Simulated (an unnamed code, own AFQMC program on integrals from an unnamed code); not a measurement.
# C₂HClFSi (doublet): quantum Monte Carlo beside coupled cluster as a fragment species, def2-SVP

Aim: compute C₂HClFSi (doublet) with auxiliary-field quantum Monte Carlo on the same integrals as coupled cluster, and set the energies side by side.

Program: unnamed code, Gaussian basis, and an in-house AFQMC program on its integrals; all values are calculated. Level of theory: def2-SVP, frozen cores. These are calculated values, not measurements.

To be run: PBE (unrestricted); CCSD(T) on UHF; r2SCAN (unrestricted); PBE0 (unrestricted); B3LYP (unrestricted); wB97M-V (unrestricted); B2PLYP (unrestricted); Phaseless AFQMC, CISD trial on UHF; Phaseless AFQMC, single-determinant trial on UHF.

**1. What is computed**

The geometry is a PBE0/def2-SVP stationary point (not a proven minimum).

6 atoms, charge 0, spin multiplicity 2.

Atoms are counted from 1 here; the program's logs count them from 0.

Bond lengths: C1–C2 1.218 Å, C1–H6 1.077 Å, C2–Si3 1.817 Å, Si3–F4 1.620 Å, Si3–Cl5 2.056 Å. Angles: C2–C1–H6 179.3°, C1–C2–Si3 172.9°, C2–Si3–F4 108.9°, C2–Si3–Cl5 110.2°, F4–Si3–Cl5 108.2°.

As a file:

```xyz
6

C     1.6092   -0.4435    1.2046
C     0.6018   -0.2519    0.5466
Si   -0.7637    0.1144   -0.5942
F    -1.5172   -1.2696   -0.9715
Cl   -2.1266    1.3631    0.3064
H     2.4917   -0.6195    1.7956
```

**2. PBE (unrestricted)**

in.yaml

```yaml
crystal:
  periodic: [false, false, false]
  atoms:
    - {symbol: C, position_ang: [1.609239, -0.443479, 1.204559]}
    - {symbol: C, position_ang: [0.601784, -0.251874, 0.546554]}
    - {symbol: Si, position_ang: [-0.763652, 0.114360, -0.594238]}
    - {symbol: F, position_ang: [-1.517181, -1.269613, -0.971543]}
    - {symbol: Cl, position_ang: [-2.126568, 1.363100, 0.306392]}
    - {symbol: H, position_ang: [2.491677, -0.619494, 1.795576]}
basis:
  gaussian: {orbitals: def2-SVP}
magnetization: {spin_polarized: true, initial_magnetization: 1}
hamiltonian: {xc: {name: PBE}}
output: {orbitals: {seedname: orbitals}}
```

The run is started by

```console
> dft run in.yaml --threads 1 --pin off --events-out ev --progress --plain --max-ram 5632MiB --backend cpu
```

What it wrote:

```text
Functional definition: PBE
  name "PBE"
  cite "Perdew, Burke & Ernzerhof, Phys. Rev. Lett. 77, 3865 (1996) doi:10.1103/PhysRevLett.77.3865"
  parent pbe
  parameter kappa = 0.804
  parameter beta = 0.06672455060314922
  exchange = pbe_x(kappa = kappa, mu = beta*pi^2/3)
  correlation = pbe_c(beta = beta)
913 factors; their error is unknown
mean field evaluation 1: about -25173.0958 eV, gradient 4.1e1 eV
mean field evaluation 2: about -25105.8059 eV, gradient 1.0e2 eV
mean field evaluation 4: about -25179.4181 eV, gradient 2.5e1 eV
mean field evaluation 8: about -25182.6375 eV, gradient 1.4e-1 eV
mean field evaluation 16: about -25182.5810 eV, gradient 8.0e-4 eV
mean field -25182.58095784 eV, -925.4427808342 hartree, gradient 4.6e-5 eV, S^2 0.751752; 0 other end points of the search recorded, 0 dependent functions left out
reference -25182.58098855 eV, -925.4427819628 hartree; 27, 26 occupied and 56, 57 virtual orbitals, 913 factors
Total energy: -25182.58098855 eV, -925.4427819628 hartree
```

Wall time 2.4 s (1 thread of AMD EPYC 7R13 (Zen 3), shared host); peak memory 1.7 GiB.

From the report: ⟨S²⟩ of the determinant 0.752 (pure doublet: 0.75).

**3. CCSD(T) on UHF**

in.yaml: that of step 2 with these lines changed.

```diff
@@ -12,3 +12,2 @@
 magnetization: {spin_polarized: true, initial_magnetization: 1}
-hamiltonian: {xc: {name: PBE}}
-output: {orbitals: {seedname: orbitals}}
+correlation: {method: ccsd_t, electrons: outside_noble_gas, hamiltonian_folder: ham}
```

The run is started by

```console
> dft run in.yaml --threads 1 --pin off --events-out ev --progress --plain --max-ram 16896MiB --backend cuda --devices 0, --max-vram 18GiB
```

What it wrote:

```text
Functional definition: HF
  name "HF"
  cite "Fock, Z. Phys. 61, 126 (1930) doi:10.1007/BF01340294"
  parent pbe
  exchange = exact_x
  correlation = 0
795 factors; integrals over basis functions are off by at most 1.2e-3 eV
mean field evaluation 1: about -25135.5378 eV, gradient 2.3e1 eV
mean field evaluation 2: about -25135.5452 eV, gradient 2.3e1 eV
mean field evaluation 4: about -25138.5520 eV, gradient 2.8e0 eV
mean field evaluation 8: about -25138.6407 eV, gradient 2.5e-1 eV
mean field evaluation 16: about -25138.6492 eV, gradient 3.5e-6 eV
mean field evaluation 32: about -25138.6478 eV, gradient 5.9e-2 eV
mean field -25138.64916504 eV, -923.8283172269 hartree, gradient 3.5e-6 eV, S^2 0.806388; 3 other end points of the search recorded, 0 dependent functions left out
13 core orbitals not correlated: weight in the atoms' cores, before any rotation towards them, 1.000 or more for the frozen orbitals, at most 0.000 for the correlated occupied ones
reference -25138.64916504 eV, -923.8283172269 hartree; 14, 13 occupied and 56, 57 virtual orbitals, 795 factors
second order -17.13271153 eV of doubles, -0.00000000 eV of singles
cycle   1  -17.36237387 eV  change   -2.3e-1 eV  update   1.1e-1
cycle   2  -17.84051574 eV  change   -4.8e-1 eV  update   3.9e-2
cycle   3  -17.99231034 eV  change   -1.5e-1 eV  update   2.5e-2
cycle   4  -18.00679102 eV  change   -1.4e-2 eV  update   1.2e-2
cycle   5  -18.00715688 eV  change   -3.7e-4 eV  update   6.1e-3
cycle   6  -18.00865768 eV  change   -1.5e-3 eV  update   2.4e-3
cycle   7  -18.00904126 eV  change   -3.8e-4 eV  update   9.8e-4
cycle   8  -18.00910669 eV  change   -6.5e-5 eV  update   3.7e-4
cycle   9  -18.00904050 eV  change    6.6e-5 eV  update   1.4e-4
cycle  10  -18.00897090 eV  change    7.0e-5 eV  update   6.5e-5
cycle  11  -18.00897826 eV  change   -7.4e-6 eV  update   3.6e-5
cycle  12  -18.00898676 eV  change   -8.5e-6 eV  update   1.7e-5
perturbative correction -0.56178803 eV, -0.0206453294 hartree
Total energy: -25157.21993983 eV, -924.5107806128 hartree
```

Run time: 3 s. Hardware: 1 × NVIDIA H100 80GB HBM3 with 1 thread of AMD EPYC 7R13 (Zen 3), shared host; peak host memory 1.7 GiB.

From the report: ⟨S²⟩ of the determinant 0.806 (pure doublet: 0.75); correlation -18.5708 eV; T1 0.022; largest double amplitude 0.06.

This run also writes the integrals to the folder ham.

**4. r2SCAN (unrestricted)**

in.yaml: that of step 3 with these lines changed.

```diff
@@ -12,2 +12,2 @@
 magnetization: {spin_polarized: true, initial_magnetization: 1}
-correlation: {method: ccsd_t, electrons: outside_noble_gas, hamiltonian_folder: ham}
+hamiltonian: {xc: {name: r2SCAN}}
```

The run is started by

```console
> dft run in.yaml --threads 1 --pin off --events-out ev --progress --plain --max-ram 5632MiB --backend cpu
```

What it wrote:

```text
Functional definition: r2SCAN
  name "r2SCAN"
  cite "Furness, Kaplan, Ning, Perdew & Sun, J. Phys. Chem. Lett. 11, 8208 (2020) doi:10.1021/acs.jpclett.0c02405"
  cite "Furness, Kaplan, Ning, Perdew & Sun, J. Phys. Chem. Lett. 11, 9248 (2020) doi:10.1021/acs.jpclett.0c03077"
  parent r2scan
  parameter k0 = 0.174
  parameter k1 = 0.065
  parameter a1 = 4.9479
  exchange = r2scan_x(k0 = k0, k1 = k1, a1 = a1)
  correlation = r2scan_c
913 factors; their error is unknown
mean field evaluation 1: about -25185.5196 eV, gradient 3.7e1 eV
mean field evaluation 2: about -25149.8240 eV, gradient 8.0e1 eV
mean field evaluation 4: about -25191.7644 eV, gradient 1.7e1 eV
mean field evaluation 8: about -25193.2371 eV, gradient 9.1e-2 eV
mean field evaluation 16: about -25193.1811 eV, gradient 1.5e-3 eV
mean field -25193.18105656 eV, -925.8323272773 hartree, gradient 4.7e-5 eV, S^2 0.753762; 0 other end points of the search recorded, 0 dependent functions left out
reference -25193.18106560 eV, -925.8323276092 hartree; 27, 26 occupied and 56, 57 virtual orbitals, 913 factors
Total energy: -25193.18106560 eV, -925.8323276092 hartree
```

Run time: 6 s. Hardware: 1 thread of AMD EPYC 7R13 (Zen 3), shared host; peak memory 1.7 GiB.

From the report: ⟨S²⟩ of the determinant 0.754 (pure doublet: 0.75).

**5. PBE0 (unrestricted)**

in.yaml: that of step 4 with these lines changed.

```diff
@@ -12,2 +12,3 @@
 magnetization: {spin_polarized: true, initial_magnetization: 1}
-hamiltonian: {xc: {name: r2SCAN}}
+hamiltonian: {xc: {name: PBE0}}
+output: {orbitals: {seedname: orbitals}}
```

Same command.

What it wrote:

```text
Functional definition: PBE0
  name "PBE0"
  cite "Adamo & Barone, J. Chem. Phys. 110, 6158 (1999) doi:10.1063/1.478522"
  cite "Perdew, Burke & Ernzerhof, Phys. Rev. Lett. 77, 3865 (1996) doi:10.1103/PhysRevLett.77.3865"
  parent pbe
  parameter a = 0.25
  parameter kappa = 0.804
  parameter beta = 0.06672455060314922
  exchange = (1 - a)*pbe_x(kappa = kappa, mu = beta*pi^2/3) + a*exact_x
  correlation = pbe_c(beta = beta)
795 factors; integrals over basis functions are off by at most 1.2e-3 eV
mean field evaluation 1: about -25178.7217 eV, gradient 3.3e1 eV
mean field evaluation 2: about -25170.1101 eV, gradient 5.0e1 eV
mean field evaluation 4: about -25184.0136 eV, gradient 7.6e0 eV
mean field evaluation 8: about -25184.3965 eV, gradient 5.0e-1 eV
mean field evaluation 16: about -25184.3980 eV, gradient 1.4e-3 eV
mean field -25184.39797291 eV, -925.5095549065 hartree, gradient 5.4e-5 eV, S^2 0.752685; 0 other end points of the search recorded, 0 dependent functions left out
reference -25184.39799594 eV, -925.5095557526 hartree; 27, 26 occupied and 56, 57 virtual orbitals, 795 factors
Total energy: -25184.39799594 eV, -925.5095557526 hartree
```

It took 3.4 s on 1 thread of AMD EPYC 7R13 (Zen 3), shared host; peak memory 1.9 GiB.

From the report: ⟨S²⟩ of the determinant 0.753 (pure doublet: 0.75).

**6. B3LYP (unrestricted)**

in.yaml: that of step 5 with these lines changed.

```diff
@@ -12,3 +12,2 @@
 magnetization: {spin_polarized: true, initial_magnetization: 1}
-hamiltonian: {xc: {name: PBE0}}
-output: {orbitals: {seedname: orbitals}}
+hamiltonian: {xc: {name: B3LYP}}
```

Launched as before.

What it wrote:

```text
Functional definition: B3LYP
  name "B3LYP"
  cite "Stephens, Devlin, Chabalowski & Frisch, J. Phys. Chem. 98, 11623 (1994) doi:10.1021/j100096a001"
  cite "Becke, Phys. Rev. A 38, 3098 (1988) doi:10.1103/PhysRevA.38.3098"
  cite "Lee, Yang & Parr, Phys. Rev. B 37, 785 (1988) doi:10.1103/PhysRevB.37.785"
  cite "Vosko, Wilk & Nusair, Can. J. Phys. 58, 1200 (1980) doi:10.1139/p80-159"
  parameter a0 = 0.2
  parameter ax = 0.72
  parameter ac = 0.81
  exchange = (1 - a0 - ax)*slater_x + ax*b88_x + a0*exact_x
  correlation = (1 - ac)*vwn_rpa_c + ac*lyp_c
795 factors; integrals over basis functions are off by at most 1.2e-3 eV
mean field evaluation 1: about -25190.9995 eV, gradient 3.6e1 eV
mean field evaluation 2: about -25173.7495 eV, gradient 6.2e1 eV
mean field evaluation 4: about -25197.2464 eV, gradient 9.9e0 eV
mean field evaluation 8: about -25197.8057 eV, gradient 8.1e-1 eV
mean field evaluation 16: about -25197.8091 eV, gradient 4.0e-4 eV
mean field -25197.80913373 eV, -926.0024059761 hartree, gradient 4.0e-5 eV, S^2 0.752176; 0 other end points of the search recorded, 0 dependent functions left out
reference -25197.80935434 eV, -926.0024140835 hartree; 27, 26 occupied and 56, 57 virtual orbitals, 795 factors
Total energy: -25197.80935434 eV, -926.0024140835 hartree
```

Wall time 3.2 s (1 thread of AMD EPYC 7R13 (Zen 3), shared host); peak memory 1.9 GiB.

From the report: ⟨S²⟩ of the determinant 0.752 (pure doublet: 0.75).

(Part 1 of 2 ends here.)
